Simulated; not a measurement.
# BaTe: energies, forces and stress near the listed structure

Aim: see how energy, forces, stress and gap of BaTe answer to moves of single atoms, further strains and shifts, distortions that keep the symmetry. Nothing is relaxed unless a step says so.

Program: an electronic-structure code. Level of theory: DFT PBE, scalar-relativistic, plane waves, PAW. These are calculated values, not measurements.

### Step 1. The system as given

It takes space group Pm-3m (No. 221, cubic). Conventional cell: a = 4.262 Å, b = 4.262 Å, c = 4.262 Å, α = 90.00°, β = 90.00°, γ = 90.00°. Around Ba (site symmetry m-3m) lie 8 Te at 3.69 Å. Around Te (site symmetry m-3m) lie 8 Ba at 3.69 Å.

Structure file:

```cif
data_structure
_symmetry_space_group_name_H-M 'Pm-3m'
_symmetry_Int_Tables_number 221
_cell_length_a 4.2625
_cell_length_b 4.2625
_cell_length_c 4.2625
_cell_angle_alpha 90.000
_cell_angle_beta 90.000
_cell_angle_gamma 90.000
_cell_volume 77.44
loop_
_atom_site_label
_atom_site_type_symbol
_atom_site_symmetry_multiplicity
_atom_site_Wyckoff_symbol
_atom_site_fract_x
_atom_site_fract_y
_atom_site_fract_z
_atom_site_occupancy
Ba1 Ba 1 a 0.00000 0.00000 0.00000 1
Te1 Te 1 b 0.50000 0.50000 0.50000 1
```

The structure comes from the Materials Project (structure only).

### Step 2. A single atom displaced

What differs from the listed cell: atom 1 (Ba) moved by 0.38 Å.

File input.yaml:

```yaml
crystal:
  lattice:
    - [4.262466, 0.0, 0.0]
    - [0.0, 4.262466, 0.0]
    - [0.0, 0.0, 4.262466]
  atoms:
    - { symbol: Ba, position: [-0.0419334723, 0.0213561821, -0.0743349038] }
    - { symbol: Te, position: [0.5, 0.5, 0.5] }
basis:
  ecutwfc: 420
kpoints:
  mp_grid: { grid: [6, 6, 6] }
hamiltonian:
  xc: pbe
scf:
  occupations: { method: gaussian, width: 0.02 }
output:
  forces: true
  stress: true
  eigenvalues: true
```

What it wrote:

```text
Warning: RAYON_NUM_THREADS=1 ignored (pool sized by the plan → 1); use --threads N
Engine: dft, x86_64-unknown-linux-gnu
Pseudopotentials: kind: paw
Pseudopotential: Ba, paw, valence charge 10, recommended cutoff 420 eV (normal), Ba.paw
Pseudopotential: Te, paw, valence charge 16, recommended cutoff 420 eV (normal), Te.paw
Functional definition: PBE
  parameter kappa = 0.804
  parameter beta = 0.06672455060314922
  exchange = pbe_x(kappa = kappa, mu = beta*pi^2/3)
  correlation = pbe_c(beta = beta)
Crystal: 2 atoms, lattice volume = 77.443 Å³
Basis set: ecut = 420 eV, 1503 PW (Γ), exchange–correlation on 60×60×60 points (8 copies of the dense FFT grid, shifted against one another)
Bands: 17, of which v1, the nominal top of the filled ones, is band 13 counted from 1 (12 counted from 0)
Symmetry: 1 space group operations
Space group: P1 (ITA 1), of the structure as read, at distance tolerance 4.3e-5 Å
k-points: 112 of 216 (time reversal used)
Non-local potential: Ba, projectors of the file, l = 0: 3, l = 1: 2, l = 2: 2, l = 3: 2
Non-local potential: Te, projectors of the file, l = 0: 2, l = 1: 2, l = 2: 2, l = 3: 2
PAW form: soft (Blöchl's): semilocal exchange-correlation on the pseudo side does not see the compensation charge
PAW one-centre angular grid: Ba, 194 points (default); XC on 64 Gauss nodes
PAW one-centre angular grid: Te, 590 points (default); XC on 64 Gauss nodes
Initial density: superposition of atomic densities (neutral atoms: chi_scale 0, normalization atom), corrected by the library's trained network
Initial wavefunctions: pseudopotential atomic-orbital guess
Functional: x = pbe(κ = 0.804, μ = 0.2195149727645171), c = pbe(β = 0.06672455060314922)
SCF iter   1: F=—  HF=-12932.730512 eV  |F-HF|=—  |Δ(HF+E_count)|=         —  Δρ=1.25e-3  dr2=8.85e-4  ethr=1.77e-3  ⟨swp⟩=10.6  Hψ=13221  notcnv=0
preconditioner: auto → Resta (q_TF=auto, 2.275 Å⁻¹)  ε∞=3.0  [insulator: Δε(μ)=1.175 eV  Ē_g=11.051 eV  σ=0.020 eV  W_gap=1.00  n_scr=18 (ndim 8)  ℏωp=15.8 eV  f_vac=0.000  D(μ)=0.00/eV (n_scr^D=0)  ε∞_Penn≈3.0]
SCF iter   2: F=—  HF=-12932.731888 eV  |F-HF|=—  |Δ(HF+E_count)|=   1.38e-3  Δρ=7.50e-4  dr2=3.31e-4  ethr=3.40e-6  ⟨swp⟩=2.9  Hψ=5010  notcnv=0
SCF iter   3: F=—  HF=-12932.732691 eV  |F-HF|=—  |Δ(HF+E_count)|=   8.04e-4  Δρ=2.39e-4  dr2=3.41e-5  ethr=1.27e-6  ⟨swp⟩=2.1  Hψ=3183  notcnv=0
SCF iter   4: F=—  HF=-12932.732758 eV  |F-HF|=—  |Δ(HF+E_count)|=   6.63e-5  Δρ=5.66e-5  dr2=2.75e-6  ethr=1.31e-7  ⟨swp⟩=2.8  Hψ=3192  notcnv=0
SCF iter   5: F=—  HF=-12932.732759 eV  |F-HF|=—  |Δ(HF+E_count)|=   1.21e-6  Δρ=1.49e-5  dr2=1.95e-7  ethr=1.06e-8  ⟨swp⟩=3.0  Hψ=3366  notcnv=0
SCF iter   6: F=-12932.732759 eV  HF=-12932.732759 eV  |F-HF|=1.11e-8  |Δ(HF+E_count)|=   6.37e-8  Δρ=3.75e-6  dr2=1.53e-8  ethr=3.85e-10  ⟨swp⟩=7.0  Hψ=10654  notcnv=0
SCF 1 converged in 6 iterations: F = -12932.732759 eV  dr2 = 1.53e-8
SCF converged after 6 iterations
Free energy (F): -12932.732759 eV
Harris-Foulkes:  -12932.732759 eV  (|F-HF|=1.11e-8)
Internal energy: -12932.732759 eV  (E = F + TS)
E sigma→0 (E₀):  -12932.732759 eV
Fermi energy:    8.799418 eV
--- Per-component energies (eV) ---
  E_band       = -302.209411
  E_kinetic    = 349.738421
  E_local      = -1692.103617  (includes V_loc(G=0)·N_el)
  E_nonlocal   = -252.927396
  E_hartree    = 975.540714
  E_xc         = -293.395987
  E_vxc        = -241.178472  (∫ρ·V_xc dr)
  E_paw        = -9888.758793  (= ΣΔE_a)
  E_vpaw       = -416.823138  (= ΣTr[D̂ρ^β])
  E_aug_tail   = -0.000204  (compensation charges beyond the density's cutoff)
  E_ewald      = -2130.825898
  E_smearing   = -0.000000  (= −TS)
  E_closure    = 0.000000  (closes the sum)
  Σ components = -12932.732759   (vs F -12932.732759, Δ=0.00e0)
--- Forces (eV/Å), atoms counted from 1 ---
  atom   1  Ba     0.24481941    -0.13327529     0.37157379
  atom   2  Te    -0.24487848     0.13330538    -0.37165389
  max |Σ_I F_I| component: 8.01e-5 eV/Å
--- Stress (GPa, compression-positive) ---
        0.643199      -0.284693       0.825662
       -0.284693       0.727086      -0.442601
        0.825662      -0.442601       0.518767
  P = ⅓ Tr σ = 0.6297 GPa (6.297 kbar)
--- Band table (eV; the first three rows and the last of 112) ---
  k-point 0: bands = ["-27.1729", "-27.1727", "-27.1677", "-27.1658", "-27.1635", "-19.5769", "-4.6734", "-4.6250", "-4.6239", "-1.9461", "7.6336", "7.8377", "7.9606", "9.3839", "9.7615", "10.7724", "12.9731"]
  k-point 1: bands = ["-27.1729", "-27.1727", "-27.1677", "-27.1655", "-27.1635", "-19.5703", "-4.8175", "-4.6213", "-4.6123", "-1.7655", "6.7653", "7.7768", "7.8446", "9.4742", "10.2186", "11.8562", "12.9683"]
  k-point 2: bands = ["-27.1730", "-27.1728", "-27.1678", "-27.1649", "-27.1633", "-19.5571", "-5.0878", "-4.5957", "-4.5870", "-1.4160", "5.5679", "7.6241", "7.6479", "9.7516", "11.6654", "13.0321", "13.1180"]
  k-point 111: bands = ["-27.1734", "-27.1729", "-27.1685", "-27.1634", "-27.1615", "-19.5009", "-4.9225", "-4.9035", "-4.8986", "-1.1114", "5.5339", "5.5664", "5.6393", "12.8116", "12.8631", "13.1097", "14.7696"]
```

Wall time 9.4 s (1 thread of an x86-64 CPU, shared host); peak memory 0.59 GiB.

### Step 3. A change within the space group

Against the listed cell: strain xx, yy, zz, yz, xz, xy = -1.7, -1.7, -1.7, +0.0, +0.0, +0.0 %.

File input.yaml:

```yaml
crystal:
  lattice:
    - [4.1899188287, 0.0, 0.0]
    - [0.0, 4.1899188287, 0.0]
    - [0.0, 0.0, 4.1899188287]
  atoms:
    - { symbol: Ba, position: [0.0, 0.0, 0.0] }
    - { symbol: Te, position: [0.5, 0.5, 0.5] }
basis:
  ecutwfc: 420
kpoints:
  mp_grid: { grid: [6, 6, 6] }
hamiltonian:
  xc: pbe
scf:
  occupations: { method: gaussian, width: 0.02 }
output:
  forces: true
  stress: true
  eigenvalues: true
```

What it wrote:

```text
Warning: RAYON_NUM_THREADS=1 ignored (pool sized by the plan → 1); use --threads N
[... 9 set-up lines as earlier in the session ...]
Crystal: 2 atoms, lattice volume = 73.556 Å³
Basis set: ecut = 420 eV, 1419 PW (Γ), exchange–correlation on 60×60×60 points (8 copies of the dense FFT grid, shifted against one another)
Bands: 17, of which v1, the nominal top of the filled ones, is band 13 counted from 1 (12 counted from 0)
Symmetry: 48 space group operations
Space group: Pm-3m (ITA 221), of the structure as read, at distance tolerance 4.2e-5 Å
k-points: 20 of 216
[... 8 set-up lines as earlier in the session ...]
SCF iter   1: F=—  HF=-12932.793343 eV  |F-HF|=—  |Δ(HF+E_count)|=         —  Δρ=1.30e-3  dr2=1.65e-3  ethr=1.77e-3  ⟨swp⟩=9.9  Hψ=2281  notcnv=0
preconditioner: auto → Resta (q_TF=auto, 2.294 Å⁻¹)  ε∞=3.1  [insulator: Δε(μ)=0.796 eV  Ē_g=11.148 eV  σ=0.020 eV  W_gap=1.00  n_scr=18 (ndim 8)  ℏωp=16.2 eV  f_vac=0.000  D(μ)=0.00/eV (n_scr^D=0)  ε∞_Penn≈3.1]
SCF iter   2: F=—  HF=-12932.794459 eV  |F-HF|=—  |Δ(HF+E_count)|=   1.12e-3  Δρ=7.25e-4  dr2=2.93e-4  ethr=6.33e-6  ⟨swp⟩=2.8  Hψ=851  notcnv=0
SCF iter   3: F=—  HF=-12932.795107 eV  |F-HF|=—  |Δ(HF+E_count)|=   6.48e-4  Δρ=3.02e-4  dr2=5.52e-5  ethr=1.13e-6  ⟨swp⟩=2.2  Hψ=566  notcnv=0
SCF iter   4: F=—  HF=-12932.795230 eV  |F-HF|=—  |Δ(HF+E_count)|=   1.23e-4  Δρ=4.67e-5  dr2=1.45e-6  ethr=2.12e-7  ⟨swp⟩=2.0  Hψ=480  notcnv=0
iter 5 did not close the SCF: its close was put off for the readings that it lacked (scf_convergence_deferred on its scf_iter line)
SCF iter   5: F=-12932.795232 eV  HF=-12932.795232 eV  |F-HF|=1.18e-7  |Δ(HF+E_count)|=   1.85e-6  Δρ=1.25e-5  dr2=7.34e-8  ethr=5.59e-9  ⟨swp⟩=2.0  Hψ=519  notcnv=0
SCF iter   6: F=-12932.795232 eV  HF=-12932.795232 eV  |F-HF|=8.33e-10  |Δ(HF+E_count)|=   1.40e-7  Δρ=1.02e-6  dr2=4.37e-10  ethr=2.82e-10  ⟨swp⟩=3.5  Hψ=1529  notcnv=0
SCF 1 converged in 6 iterations: F = -12932.795232 eV  dr2 = 4.37e-10
SCF converged after 6 iterations
Free energy (F): -12932.795232 eV
Harris-Foulkes:  -12932.795232 eV  (|F-HF|=8.33e-10)
Internal energy: -12932.795232 eV  (E = F + TS)
E sigma→0 (E₀):  -12932.795232 eV
Fermi energy:    9.378367 eV
--- Per-component energies (eV) ---
  E_band       = -286.167959
  E_kinetic    = 350.356133
  E_local      = -1617.028117  (includes V_loc(G=0)·N_el)
  E_nonlocal   = -252.898356
  E_hartree    = 945.960194
  E_xc         = -293.749270
  E_vxc        = -241.665571  (∫ρ·V_xc dr)
  E_paw        = -9888.783237  (= ΣΔE_a)
  E_vpaw       = -416.852532  (= ΣTr[D̂ρ^β])
  E_aug_tail   = -0.000188  (compensation charges beyond the density's cutoff)
  E_ewald      = -2176.652391
  E_smearing   = -0.000000  (= −TS)
  E_closure    = -0.000000  (closes the sum)
  Σ components = -12932.795232   (vs F -12932.795232, Δ=0.00e0)
--- Forces (eV/Å), atoms counted from 1 ---
  atom   1  Ba    -0.00000000    -0.00000000     0.00000000
  atom   2  Te     0.00000000     0.00000000     0.00000000
  max |Σ_I F_I| component: 5.06e-30 eV/Å
--- Stress (GPa, compression-positive) ---
        1.351567      -0.000000       0.000000
        0.000000       1.351567       0.000000
        0.000000       0.000000       1.351567
  P = ⅓ Tr σ = 1.3516 GPa (13.516 kbar)
--- Band table (eV; the first three rows and the last of 20) ---
  k-point 0: bands = ["-26.5541", "-26.5541", "-26.5541", "-26.5501", "-26.5501", "-18.9174", "-3.9497", "-3.9497", "-3.9497", "-1.4746", "8.6524", "8.6524", "8.6524", "9.7636", "9.7636", "11.7414", "13.7551"]
  k-point 1: bands = ["-26.5542", "-26.5542", "-26.5540", "-26.5501", "-26.5495", "-18.9092", "-4.1474", "-3.9342", "-3.9342", "-1.2439", "7.4394", "8.5184", "8.5184", "9.9228", "10.6578", "12.7630", "13.8069"]
  k-point 2: bands = ["-26.5545", "-26.5545", "-26.5540", "-26.5500", "-26.5484", "-18.8927", "-4.4806", "-3.9029", "-3.9029", "-0.8093", "6.0662", "8.2557", "8.2557", "10.3292", "12.3420", "13.9005", "14.0534"]
  k-point 19: bands = ["-26.5551", "-26.5551", "-26.5551", "-26.5467", "-26.5467", "-18.8241", "-4.2619", "-4.2619", "-4.2619", "-0.4497", "5.9676", "5.9676", "5.9676", "13.9220", "13.9220", "13.9220", "15.6800"]
```

Wall time 1.3 s (1 thread of an x86-64 CPU, shared host); peak memory 0.47 GiB.

### Step 4. A single atom displaced

What differs from the listed cell: atom 1 (Ba) moved by 0.38 Å.

File input.yaml:

```yaml
crystal:
  lattice:
    - [4.262466, 0.0, 0.0]
    - [0.0, 4.262466, 0.0]
    - [0.0, 0.0, 4.262466]
  atoms:
    - { symbol: Ba, position: [0.0879772413, 0.0, 0.0] }
    - { symbol: Te, position: [0.5, 0.5, 0.5] }
basis:
  ecutwfc: 420
kpoints:
  mp_grid: { grid: [6, 6, 6] }
hamiltonian:
  xc: pbe
scf:
  occupations: { method: gaussian, width: 0.02 }
output:
  forces: true
  stress: true
  eigenvalues: true
  populations: true
```

What it wrote:

```text
Warning: RAYON_NUM_THREADS=1 ignored (pool sized by the plan → 1); use --threads N
[... 9 set-up lines as earlier in the session ...]
Crystal: 2 atoms, lattice volume = 77.443 Å³
Basis set: ecut = 420 eV, 1503 PW (Γ), exchange–correlation on 60×60×60 points (8 copies of the dense FFT grid, shifted against one another)
Bands: 17, of which v1, the nominal top of the filled ones, is band 13 counted from 1 (12 counted from 0)
Symmetry: 8 space group operations
Space group: P4mm (ITA 99), of the structure as read, at distance tolerance 4.3e-5 Å
k-points: 40 of 216 (time reversal used)
[... 8 set-up lines as earlier in the session ...]
SCF iter   1: F=—  HF=-12932.736525 eV  |F-HF|=—  |Δ(HF+E_count)|=         —  Δρ=1.23e-3  dr2=8.32e-4  ethr=1.77e-3  ⟨swp⟩=10.2  Hψ=4626  notcnv=0
preconditioner: auto → Resta (q_TF=auto, 2.275 Å⁻¹)  ε∞=3.0  [insulator: Δε(μ)=0.960 eV  Ē_g=11.053 eV  σ=0.020 eV  W_gap=1.00  n_scr=18 (ndim 8)  ℏωp=15.8 eV  f_vac=0.000  D(μ)=0.00/eV (n_scr^D=0)  ε∞_Penn≈3.0]
SCF iter   2: F=—  HF=-12932.737966 eV  |F-HF|=—  |Δ(HF+E_count)|=   1.44e-3  Δρ=7.42e-4  dr2=3.12e-4  ethr=3.20e-6  ⟨swp⟩=2.9  Hψ=1801  notcnv=0
SCF iter   3: F=—  HF=-12932.738703 eV  |F-HF|=—  |Δ(HF+E_count)|=   7.37e-4  Δρ=2.94e-4  dr2=4.41e-5  ethr=1.20e-6  ⟨swp⟩=2.5  Hψ=1170  notcnv=0
SCF iter   4: F=—  HF=-12932.738837 eV  |F-HF|=—  |Δ(HF+E_count)|=   1.34e-4  Δρ=5.10e-5  dr2=1.89e-6  ethr=1.70e-7  ⟨swp⟩=2.0  Hψ=968  notcnv=0
SCF iter   5: F=—  HF=-12932.738838 eV  |F-HF|=—  |Δ(HF+E_count)|=   1.13e-6  Δρ=1.69e-5  dr2=2.95e-7  ethr=7.29e-9  ⟨swp⟩=2.0  Hψ=1165  notcnv=0
SCF iter   6: F=-12932.738838 eV  HF=-12932.738838 eV  |F-HF|=5.60e-9  |Δ(HF+E_count)|=   1.81e-8  Δρ=3.66e-6  dr2=8.70e-9  ethr=3.85e-10  ⟨swp⟩=7.0  Hψ=3832  notcnv=0
SCF 1 converged in 6 iterations: F = -12932.738838 eV  dr2 = 8.70e-9
SCF converged after 6 iterations
Free energy (F): -12932.738838 eV
Harris-Foulkes:  -12932.738838 eV  (|F-HF|=5.60e-9)
Internal energy: -12932.738838 eV  (E = F + TS)
E sigma→0 (E₀):  -12932.738838 eV
Fermi energy:    8.730567 eV
--- Per-component energies (eV) ---
  E_band       = -302.176611
  E_kinetic    = 349.718937
  E_local      = -1691.696465  (includes V_loc(G=0)·N_el)
  E_nonlocal   = -252.934894
  E_hartree    = 975.366394
  E_xc         = -293.391238
  E_vxc        = -241.171734  (∫ρ·V_xc dr)
  E_paw        = -9888.757731  (= ΣΔE_a)
  E_vpaw       = -416.824770  (= ΣTr[D̂ρ^β])
  E_aug_tail   = -0.000202  (compensation charges beyond the density's cutoff)
  E_ewald      = -2131.043638
  E_smearing   = -0.000000  (= −TS)
  E_closure    = -0.000000  (closes the sum)
  Σ components = -12932.738838   (vs F -12932.738838, Δ=0.00e0)
--- Forces (eV/Å), atoms counted from 1 ---
  atom   1  Ba    -0.39387372    -0.00000000     0.00000000
  atom   2  Te     0.39398933     0.00000000     0.00000000
  max |Σ_I F_I| component: 1.16e-4 eV/Å
--- Stress (GPa, compression-positive) ---
        0.436547       0.000000       0.000000
        0.000000       0.670174       0.000000
        0.000000       0.000000       0.670174
  P = ⅓ Tr σ = 0.5923 GPa (5.923 kbar)
--- Band table (eV; the first three rows and the last of 40) ---
  k-point 0: bands = ["-27.1672", "-27.1667", "-27.1667", "-27.1636", "-27.1622", "-19.5794", "-4.6682", "-4.6277", "-4.6277", "-1.9492", "7.6007", "7.9507", "7.9507", "9.2086", "9.8768", "10.7730", "12.9199"]
  k-point 1: bands = ["-27.1673", "-27.1668", "-27.1667", "-27.1635", "-27.1618", "-19.5727", "-4.8066", "-4.6414", "-4.6140", "-1.7540", "6.8236", "7.6886", "7.8144", "9.6709", "10.1232", "11.7192", "12.8850"]
  k-point 2: bands = ["-27.1675", "-27.1671", "-27.1667", "-27.1634", "-27.1611", "-19.5591", "-5.0937", "-4.6139", "-4.5862", "-1.3815", "5.5700", "7.5511", "7.7043", "9.8217", "11.5122", "12.6541", "13.1042"]
  k-point 39: bands = ["-27.1681", "-27.1675", "-27.1675", "-27.1610", "-27.1595", "-19.5034", "-4.9147", "-4.9057", "-4.9057", "-1.1134", "5.5778", "5.5778", "5.5908", "12.7893", "12.7893", "13.1876", "14.7860"]
--- Löwdin populations: 2 sites ---
  site symbol       q [e]
     0     Ba      8.4337
     1     Te     17.2190
  spilling = 0.013361 (of n_electrons = 26.000000)
```

Run time: 4.4 s. Hardware: 1 thread of an x86-64 CPU, shared host; peak memory 0.5 GiB.

Per atom:

```csv
atom,Löwdin electrons
Ba1,8.43
Te2,17.22
```

The Löwdin counts miss 0.35 of the 26 electrons, which the atomic orbitals do not span, so they are no charges.

Sizes of the forces (eV/Å): Ba1 0.39, Te2 0.39.

### Step 5. A distortion of lower symmetry

What differs from the listed cell: strain xx, yy, zz, yz, xz, xy = +3.1, -3.9, -7.9, +0.0, -4.1, +0.0 %; atoms moved by 0.10 Å root mean square, at most 0.10 Å.

File input.yaml:

```yaml
crystal:
  lattice:
    - [4.3956254378, 0.0, -0.1745906074]
    - [0.0, 4.0971675685, 0.0]
    - [-0.1745906074, 0.0, 3.9268394272]
  atoms:
    - { symbol: Ba, position: [0.0, -0.0234605977, 0.0] }
    - { symbol: Te, position: [0.5, 0.5234605977, 0.5] }
basis:
  ecutwfc: 420
kpoints:
  mp_grid: { grid: [6, 6, 6] }
hamiltonian:
  xc: pbe
scf:
  occupations: { method: gaussian, width: 0.02 }
output:
  forces: true
  stress: true
  eigenvalues: true
```

What it wrote:

```text
Warning: RAYON_NUM_THREADS=1 ignored (pool sized by the plan → 1); use --threads N
[... 9 set-up lines as earlier in the session ...]
Crystal: 2 atoms, lattice volume = 70.596 Å³
Basis set: ecut = 420 eV, 1395 PW (Γ), exchange–correlation on 60×60×54 points (8 copies of the dense FFT grid, shifted against one another)
Bands: 17, of which v1, the nominal top of the filled ones, is band 13 counted from 1 (12 counted from 0)
Symmetry: 2 space group operations
Space group: P2 (ITA 3), of the structure as read, at distance tolerance 4.1e-5 Å
k-points: 80 of 216 (time reversal used)
[... 8 set-up lines as earlier in the session ...]
SCF iter   1: F=—  HF=-12932.596281 eV  |F-HF|=—  |Δ(HF+E_count)|=         —  Δρ=1.76e-3  dr2=4.34e-3  ethr=1.77e-3  ⟨swp⟩=10.7  Hψ=9481  notcnv=0
preconditioner: auto → Resta (q_TF=auto, 2.310 Å⁻¹)  ε∞=3.2  [insulator: Δε(μ)=0.238 eV  Ē_g=11.177 eV  σ=0.020 eV  W_gap=1.00  n_scr=18 (ndim 8)  ℏωp=16.5 eV  f_vac=0.000  D(μ)=0.00/eV (n_scr^D=0)  ε∞_Penn≈3.2]
SCF iter   2: F=—  HF=-12932.596548 eV  |F-HF|=—  |Δ(HF+E_count)|=   2.68e-4  Δρ=9.16e-4  dr2=7.34e-4  ethr=1.67e-5  ⟨swp⟩=3.1  Hψ=3406  notcnv=0
SCF iter   3: F=—  HF=-12932.596938 eV  |F-HF|=—  |Δ(HF+E_count)|=   3.90e-4  Δρ=3.48e-4  dr2=1.03e-4  ethr=2.82e-6  ⟨swp⟩=2.9  Hψ=2679  notcnv=0
SCF iter   4: F=—  HF=-12932.597015 eV  |F-HF|=—  |Δ(HF+E_count)|=   7.68e-5  Δρ=8.13e-5  dr2=4.74e-6  ethr=3.94e-7  ⟨swp⟩=2.0  Hψ=1889  notcnv=0
SCF iter   5: F=—  HF=-12932.597018 eV  |F-HF|=—  |Δ(HF+E_count)|=   2.80e-6  Δρ=1.74e-5  dr2=2.31e-7  ethr=1.82e-8  ⟨swp⟩=2.0  Hψ=1932  notcnv=0
SCF iter   6: F=-12932.597018 eV  HF=-12932.597018 eV  |F-HF|=1.14e-9  |Δ(HF+E_count)|=   1.73e-7  Δρ=3.56e-6  dr2=8.03e-9  ethr=3.85e-10  ⟨swp⟩=6.8  Hψ=7782  notcnv=0
SCF 1 converged in 6 iterations: F = -12932.597018 eV  dr2 = 8.03e-9
SCF converged after 6 iterations
Free energy (F): -12932.597018 eV
Harris-Foulkes:  -12932.597018 eV  (|F-HF|=1.14e-9)
Internal energy: -12932.597018 eV  (E = F + TS)
E sigma→0 (E₀):  -12932.597018 eV
Fermi energy:    10.011328 eV
--- Per-component energies (eV) ---
  E_band       = -273.121901
  E_kinetic    = 351.826968
  E_local      = -1580.268748  (includes V_loc(G=0)·N_el)
  E_nonlocal   = -252.687138
  E_hartree    = 933.678084
  E_xc         = -294.346530
  E_vxc        = -242.486177  (∫ρ·V_xc dr)
  E_paw        = -9888.840200  (= ΣΔE_a)
  E_vpaw       = -416.864367  (= ΣTr[D̂ρ^β])
  E_aug_tail   = -0.000195  (compensation charges beyond the density's cutoff)
  E_ewald      = -2201.959258
  E_smearing   = -0.000000  (= −TS)
  E_closure    = -0.000000  (closes the sum)
  Σ components = -12932.597018   (vs F -12932.597018, Δ=0.00e0)
--- Forces (eV/Å), atoms counted from 1 ---
  atom   1  Ba    -0.00000000     0.32187872     0.00000000
  atom   2  Te     0.00000000    -0.32198310    -0.00000000
  max |Σ_I F_I| component: 1.04e-4 eV/Å
--- Stress (GPa, compression-positive) ---
       -0.728310       0.000000       1.133173
        0.000000       4.118257       0.000000
        1.133173       0.000000       7.410691
  P = ⅓ Tr σ = 3.6002 GPa (36.002 kbar)
--- Band table (eV; the first three rows and the last of 80) ---
  k-point 0: bands = ["-26.0899", "-26.0893", "-26.0769", "-26.0594", "-26.0548", "-18.3293", "-3.4360", "-3.3597", "-3.2669", "-1.0899", "8.6856", "9.0292", "9.6822", "10.1045", "10.4696", "12.5066", "13.9893"]
  k-point 1: bands = ["-26.0899", "-26.0893", "-26.0769", "-26.0597", "-26.0539", "-18.3122", "-3.5889", "-3.3977", "-3.3269", "-0.7980", "8.1994", "8.5089", "9.0502", "10.4505", "11.2078", "13.5808", "14.0985"]
  k-point 2: bands = ["-26.0899", "-26.0894", "-26.0768", "-26.0603", "-26.0518", "-18.2775", "-4.0733", "-3.3499", "-3.2735", "-0.2619", "6.5708", "8.1568", "8.9338", "10.8919", "13.1137", "14.1234", "14.3184"]
  k-point 79: bands = ["-26.0909", "-26.0875", "-26.0765", "-26.0614", "-26.0490", "-18.2033", "-3.9108", "-3.7485", "-3.5242", "0.0565", "6.2962", "6.3657", "6.4100", "13.9488", "14.6691", "15.0414", "15.7468"]
```

It took 7.7 s on 1 thread of an x86-64 CPU, shared host; peak memory 0.54 GiB.

(Part 1 of 2 ends here.)
